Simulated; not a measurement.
# C6H7Al: one molecule under many settings

Aim: run C6H7Al under a spread of inputs, and see what each costs and gives.

The runs use an electronic-structure code, Gaussian basis; the settings change from run to run.

**1. The molecule**

The structure was relaxed beforehand with PBE0-D4 in a triple-zeta def2 set.

SMILES `[AlH2][c]1ccccc1`, 14 atoms, charge 0, spin multiplicity 1.

Atoms are counted from 1 here; the program's logs count them from 0.

Bond lengths: Al1–C2 1.940 Å, Al1–H8 1.588 Å, Al1–H9 1.588 Å, C2–C3 1.401 Å, C2–C7 1.401 Å, C3–C4 1.387 Å, C3–H10 1.087 Å, C4–C5 1.388 Å, C4–H11 1.084 Å, C5–C6 1.388 Å, C5–H12 1.084 Å, C6–C7 1.387 Å, C6–H13 1.084 Å, C7–H14 1.087 Å. Angles: C2–Al1–H8 119.2°, C2–Al1–H9 119.2°, H8–Al1–H9 121.6°, Al1–C2–C3 121.2°, Al1–C2–C7 121.3°, C3–C2–C7 117.4°, C2–C3–C4 121.5°, C2–C3–H10 119.7°, C4–C3–H10 118.8°, C3–C4–C5 119.8°, C3–C4–H11 120.2°, C5–C4–H11 120.0°, C4–C5–C6 120.0°, C4–C5–H12 120.0°, C6–C5–H12 120.0°, C5–C6–C7 119.8°, C5–C6–H13 120.0°, C7–C6–H13 120.2° and more.

As a file:

```xyz
14
charge 0, multiplicity 1
Al    0.0172   -1.7120    2.0994
C     0.0034   -0.4860    0.5960
C     0.6500   -0.8025   -0.6057
C     0.6438    0.0705   -1.6831
C    -0.0142    1.2879   -1.5804
C    -0.6636    1.6287   -0.4023
C    -0.6524    0.7497    0.6700
H     0.7779   -3.0995    1.9608
H    -0.7317   -1.3049    3.4397
H     1.1703   -1.7515   -0.7036
H     1.1513   -0.1960   -2.6037
H    -0.0209    1.9731   -2.4209
H    -1.1779    2.5801   -0.3221
H    -1.1661    1.0329    1.5847
```

**2. B97/6-31++G****

File in.yaml:

```yaml
crystal:
  periodic: [false, false, false]
  atoms:
    - {symbol: Al, position_ang: [0.017201, -1.712000, 2.099449]}
    - {symbol: C, position_ang: [0.003415, -0.485999, 0.596023]}
    - {symbol: C, position_ang: [0.649994, -0.802533, -0.605740]}
    - {symbol: C, position_ang: [0.643815, 0.070493, -1.683080]}
    - {symbol: C, position_ang: [-0.014204, 1.287918, -1.580396]}
    - {symbol: C, position_ang: [-0.663611, 1.628738, -0.402342]}
    - {symbol: C, position_ang: [-0.652415, 0.749661, 0.670004]}
    - {symbol: H, position_ang: [0.777869, -3.099496, 1.960801]}
    - {symbol: H, position_ang: [-0.731655, -1.304866, 3.439745]}
    - {symbol: H, position_ang: [1.170345, -1.751467, -0.703619]}
    - {symbol: H, position_ang: [1.151292, -0.196015, -2.603676]}
    - {symbol: H, position_ang: [-0.020878, 1.973141, -2.420937]}
    - {symbol: H, position_ang: [-1.177853, 2.580143, -0.322073]}
    - {symbol: H, position_ang: [-1.166114, 1.032880, 1.584739]}
basis:
  gaussian: {orbitals: "6-31++G**"}
hamiltonian: {xc: {name: B97}}
```

Started as:

```console
$ dft run in.yaml --threads 4 --pin off --events-out ev --progress --plain --max-ram 11315MiB
```

Standard output:

```text
Functional definition: B97
  name "B97"
  cite "Becke, J. Chem. Phys. 107, 8554 (1997) doi:10.1063/1.475007"
  parameter cx = 0.1943
  parameter cx0 = 0.8094
  parameter cx1 = 0.5073
  parameter cx2 = 0.7481
  parameter css0 = 0.1737
  parameter css1 = 2.3487
  parameter css2 = -2.4868
  parameter cos0 = 0.9454
  parameter cos1 = 0.7471
  parameter cos2 = -4.5961
  exchange = spin_sum(e_x_unif_s*poly(b97_u_x, cx0, cx1, cx2)) + cx*exact_x
  correlation = spin_sum(e_c_pw_same_spin*poly(b97_u_same, css0, css1, css2))
      + integral(e_c_pw_opposite_spin*poly(b97_u_opposite, cos0, cos1, cos2))
1806 factors; their error is unknown
mean field evaluation 1: about -12916.1933 eV, gradient 7.0e1 eV
mean field evaluation 2: about -12890.2814 eV, gradient 1.2e2 eV
mean field evaluation 4: about -12929.4867 eV, gradient 5.7e0 eV
mean field evaluation 8: about -12929.5666 eV, gradient 2.0e-1 eV
mean field evaluation 16: about -12929.5232 eV, gradient 1.7e-4 eV
mean field -12929.52323363 eV, -475.1512148902 hartree, gradient 1.7e-5 eV, S^2 0.000000; 0 other end points of the search recorded, 0 dependent functions left out
reference -12929.52329637 eV, -475.1512171961 hartree; 28, 28 occupied and 151, 151 virtual orbitals, 1806 factors
Total energy: -12929.52329637 eV, -475.1512171961 hartree
```

Run time: 3.9 s. Hardware: 4 threads of Intel Xeon Platinum 8488C, shared host; peak memory 0.48 GiB.

**3. revPBE0/def2-SVPD**

Options: D3(BJ) dispersion.

in.yaml: that of step 2 with these lines changed.

```diff
@@ -18,3 +18,4 @@
 basis:
-  gaussian: {orbitals: "6-31++G**"}
-hamiltonian: {xc: {name: B97}}
+  gaussian: {orbitals: def2-SVPD}
+hamiltonian: {xc: {name: revPBE0}, dispersion: d3bj}
+output: {forces: true}
```

Same command.

Standard output, cut to the lines that bear on the results:

```text
Functional definition: revPBE0
  name "revPBE0"
  cite "Zhang & Yang, Phys. Rev. Lett. 80, 890 (1998) doi:10.1103/PhysRevLett.80.890"
  cite "Adamo & Barone, J. Chem. Phys. 110, 6158 (1999) doi:10.1063/1.478522"
  cite "Perdew, Burke & Ernzerhof, Phys. Rev. Lett. 77, 3865 (1996) doi:10.1103/PhysRevLett.77.3865"
[...]
1707 factors; their error is unknown
[...]
mean field -12922.16514341 eV, -474.8808100621 hartree, gradient 5.3e-5 eV, S^2 0.000000; 0 other end points of the search recorded, 0 dependent functions left out
[...]
reference -12922.16519933 eV, -474.8808121174 hartree; 28, 28 occupied and 172, 172 virtual orbitals, 1707 factors
Total energy: -12922.98957429 eV, -474.9111073383 hartree
Atom 0 at     0.017201    -1.712000     2.099449 Å, force     0.001136    -0.101617     0.125046 eV/Å
[...]
Atom 4 at    -0.014204     1.287918    -1.580396 Å, force    -0.001400     0.152928    -0.187849 eV/Å
Atom 5 at    -0.663611     1.628738    -0.402342 Å, force    -0.105166     0.194311     0.017073 eV/Å
Atom 6 at    -0.652415     0.749661     0.670004 Å, force    -0.109283     0.056775     0.198271 eV/Å
Atom 7 at     0.777869    -3.099496     1.960801 Å, force     0.024254    -0.050233     0.002277 eV/Å
Atom 8 at    -0.731655    -1.304866     3.439745 Å, force    -0.024249     0.007932     0.049713 eV/Å
Atom 9 at     1.170345    -1.751467    -0.703619 Å, force     0.128172    -0.228166    -0.031578 eV/Å
Atom 10 at     1.151292    -0.196015    -2.603676 Å, force     0.128228    -0.068002    -0.231437 eV/Å
Atom 11 at    -0.020878     1.973141    -2.420937 Å, force    -0.001973     0.172379    -0.211494 eV/Å
Atom 12 at    -1.177853     2.580143    -0.322073 Å, force    -0.130028     0.239277     0.021577 eV/Å
Atom 13 at    -1.166114     1.032880     1.584739 Å, force    -0.126356     0.075605     0.218113 eV/Å
Dipole moment:    -0.001631     0.143301    -0.175610 e Å
```

It took 2.4 s on 4 threads of Intel Xeon Platinum 8488C, shared host; peak memory 0.63 GiB.

Largest force 0.303 eV/Å, dipole 1.09 D.

**4. PBEsol/6-31++G****

in.yaml: that of step 3 with these lines changed.

```diff
@@ -18,4 +18,3 @@
 basis:
-  gaussian: {orbitals: def2-SVPD}
-hamiltonian: {xc: {name: revPBE0}, dispersion: d3bj}
-output: {forces: true}
+  gaussian: {orbitals: "6-31++G**"}
+hamiltonian: {xc: {name: PBEsol}}
```

Same command.

Standard output:

```text
Functional definition: PBEsol
  name "PBEsol"
  cite "Perdew et al., Phys. Rev. Lett. 100, 136406 (2008) doi:10.1103/PhysRevLett.100.136406"
  cite "Perdew, Burke & Ernzerhof, Phys. Rev. Lett. 77, 3865 (1996) doi:10.1103/PhysRevLett.77.3865"
  parent pbesol
  exchange = pbesol_x
  correlation = pbesol_c
1799 factors; their error is unknown
mean field evaluation 1: about -12861.2926 eV, gradient 8.1e1 eV
mean field evaluation 2: about -12779.3374 eV, gradient 1.8e2 eV
mean field evaluation 4: about -12879.4289 eV, gradient 1.1e1 eV
mean field evaluation 8: about -12879.7551 eV, gradient 8.6e-2 eV
mean field evaluation 16: about -12879.6118 eV, gradient 5.9e-4 eV
mean field -12879.61182476 eV, -473.3170044456 hartree, gradient 5.0e-5 eV, S^2 0.000000; 0 other end points of the search recorded, 0 dependent functions left out
reference -12879.61192548 eV, -473.3170081467 hartree; 28, 28 occupied and 151, 151 virtual orbitals, 1799 factors
Total energy: -12879.61192548 eV, -473.3170081467 hartree
```

Wall time 1.3 s (4 threads of Intel Xeon Platinum 8488C, shared host); peak memory 0.27 GiB.

**5. wB97X-V/def2-TZVP**

Options: a grid of angular degree 47.

in.yaml: that of step 4 with these lines changed.

```diff
@@ -18,3 +18,3 @@
 basis:
-  gaussian: {orbitals: "6-31++G**"}
-hamiltonian: {xc: {name: PBEsol}}
+  gaussian: {orbitals: def2-TZVP, final_grid: {core_spheres: 20, valence_spheres: 16, degree: 47}}
+hamiltonian: {xc: {name: wB97X-V}}
```

Launched as before.

Standard output, cut to the lines that bear on the results:

```text
Functional definition: wB97X-V
  name "wB97X-V"
  cite "Mardirossian & Head-Gordon, Phys. Chem. Chem. Phys. 16, 9904 (2014) doi:10.1039/C3CP54374A"
  cite "Becke, J. Chem. Phys. 107, 8554 (1997) doi:10.1063/1.475007"
  cite "Vydrov & Van Voorhis, J. Chem. Phys. 133, 244103 (2010) doi:10.1063/1.3521275"
[...]
      + integral(e_c_pw_opposite_spin*poly(b97_u_opposite, cos0, cos1)) + vv10(b, c)
1647 factors; their error is unknown
442 factors; integrals over basis functions are off by at most 1.2e-5 eV
[...]
mean field -12932.00994015 eV, -475.2425996695 hartree, gradient 1.3e-5 eV, S^2 0.000000; 0 other end points of the search recorded, 0 dependent functions left out
reference -12932.00993760 eV, -475.2425995756 hartree; 28, 28 occupied and 237, 237 virtual orbitals, 1647 factors
Total energy: -12932.00993760 eV, -475.2425995756 hartree
```

Run time: 4 s. Hardware: 4 threads of Intel Xeon Platinum 8488C, shared host; peak memory 0.81 GiB.

**6. B2PLYP/6-31G**

This run has relativity set to none, the search for lower states set to full.

in.yaml: that of step 5 with these lines changed.

```diff
@@ -18,3 +18,5 @@
 basis:
-  gaussian: {orbitals: def2-TZVP, final_grid: {core_spheres: 20, valence_spheres: 16, degree: 47}}
-hamiltonian: {xc: {name: wB97X-V}}
+  gaussian: {orbitals: 6-31G}
+hamiltonian: {xc: {name: B2PLYP}, pseudopotentials: {relativity: none}}
+scf: {lower_state_search: full}
+output: {forces: true}
```

Launched as before.

Standard output, cut to the lines that bear on the results:

```text
Functional definition: B2PLYP
  name "B2PLYP"
  cite "Grimme, J. Chem. Phys. 124, 034108 (2006) doi:10.1063/1.2148954"
  cite "Becke, Phys. Rev. A 38, 3098 (1988) doi:10.1103/PhysRevA.38.3098"
  cite "Lee, Yang & Parr, Phys. Rev. B 37, 785 (1988) doi:10.1103/PhysRevB.37.785"
[...]
1124 factors; integrals over basis functions are off by at most 2.1e-4 eV
[...]
mean field -12911.83492773 eV, -474.5011816381 hartree, gradient 6.6e-6 eV, S^2 0.000000; 0 other end points of the search recorded, 0 dependent functions left out
11 core orbitals not correlated: weight in the atoms' cores, before any rotation towards them, 1.000 or more for the frozen orbitals, at most 0.000 for the correlated occupied ones
reference -12911.83510374 eV, -474.5011881063 hartree; 17, 17 occupied and 53, 53 virtual orbitals, 1124 factors
second order -19.04020888 eV of doubles, -0.00000000 eV of singles
[...]
Atom 4 at    -0.014204     1.287918    -1.580396 Å, force    -0.004752     0.495485    -0.608136 eV/Å
Atom 5 at    -0.663611     1.628738    -0.402342 Å, force    -0.358667     0.662143     0.057938 eV/Å
Atom 6 at    -0.652415     0.749661     0.670004 Å, force    -0.372819     0.225895     0.637893 eV/Å
Atom 7 at     0.777869    -3.099496     1.960801 Å, force     0.111253    -0.208559    -0.014054 eV/Å
Atom 8 at    -0.731655    -1.304866     3.439745 Å, force    -0.109872     0.054821     0.202637 eV/Å
Atom 9 at     1.170345    -1.751467    -0.703619 Å, force     0.031383    -0.054401    -0.010059 eV/Å
Atom 10 at     1.151292    -0.196015    -2.603676 Å, force     0.031182    -0.016645    -0.055877 eV/Å
Atom 11 at    -0.020878     1.973141    -2.420937 Å, force    -0.000719     0.041790    -0.051276 eV/Å
Atom 12 at    -1.177853     2.580143    -0.322073 Å, force    -0.031710     0.057722     0.005808 eV/Å
Atom 13 at    -1.166114     1.032880     1.584739 Å, force    -0.030816     0.020140     0.051348 eV/Å
Dipole moment:    -0.001766     0.157241    -0.192717 e Å
```

Wall time 2.1 s (4 threads of Intel Xeon Platinum 8488C, shared host).

Largest force 0.784 eV/Å, dipole 1.19 D.

[end of part 1 of 2]
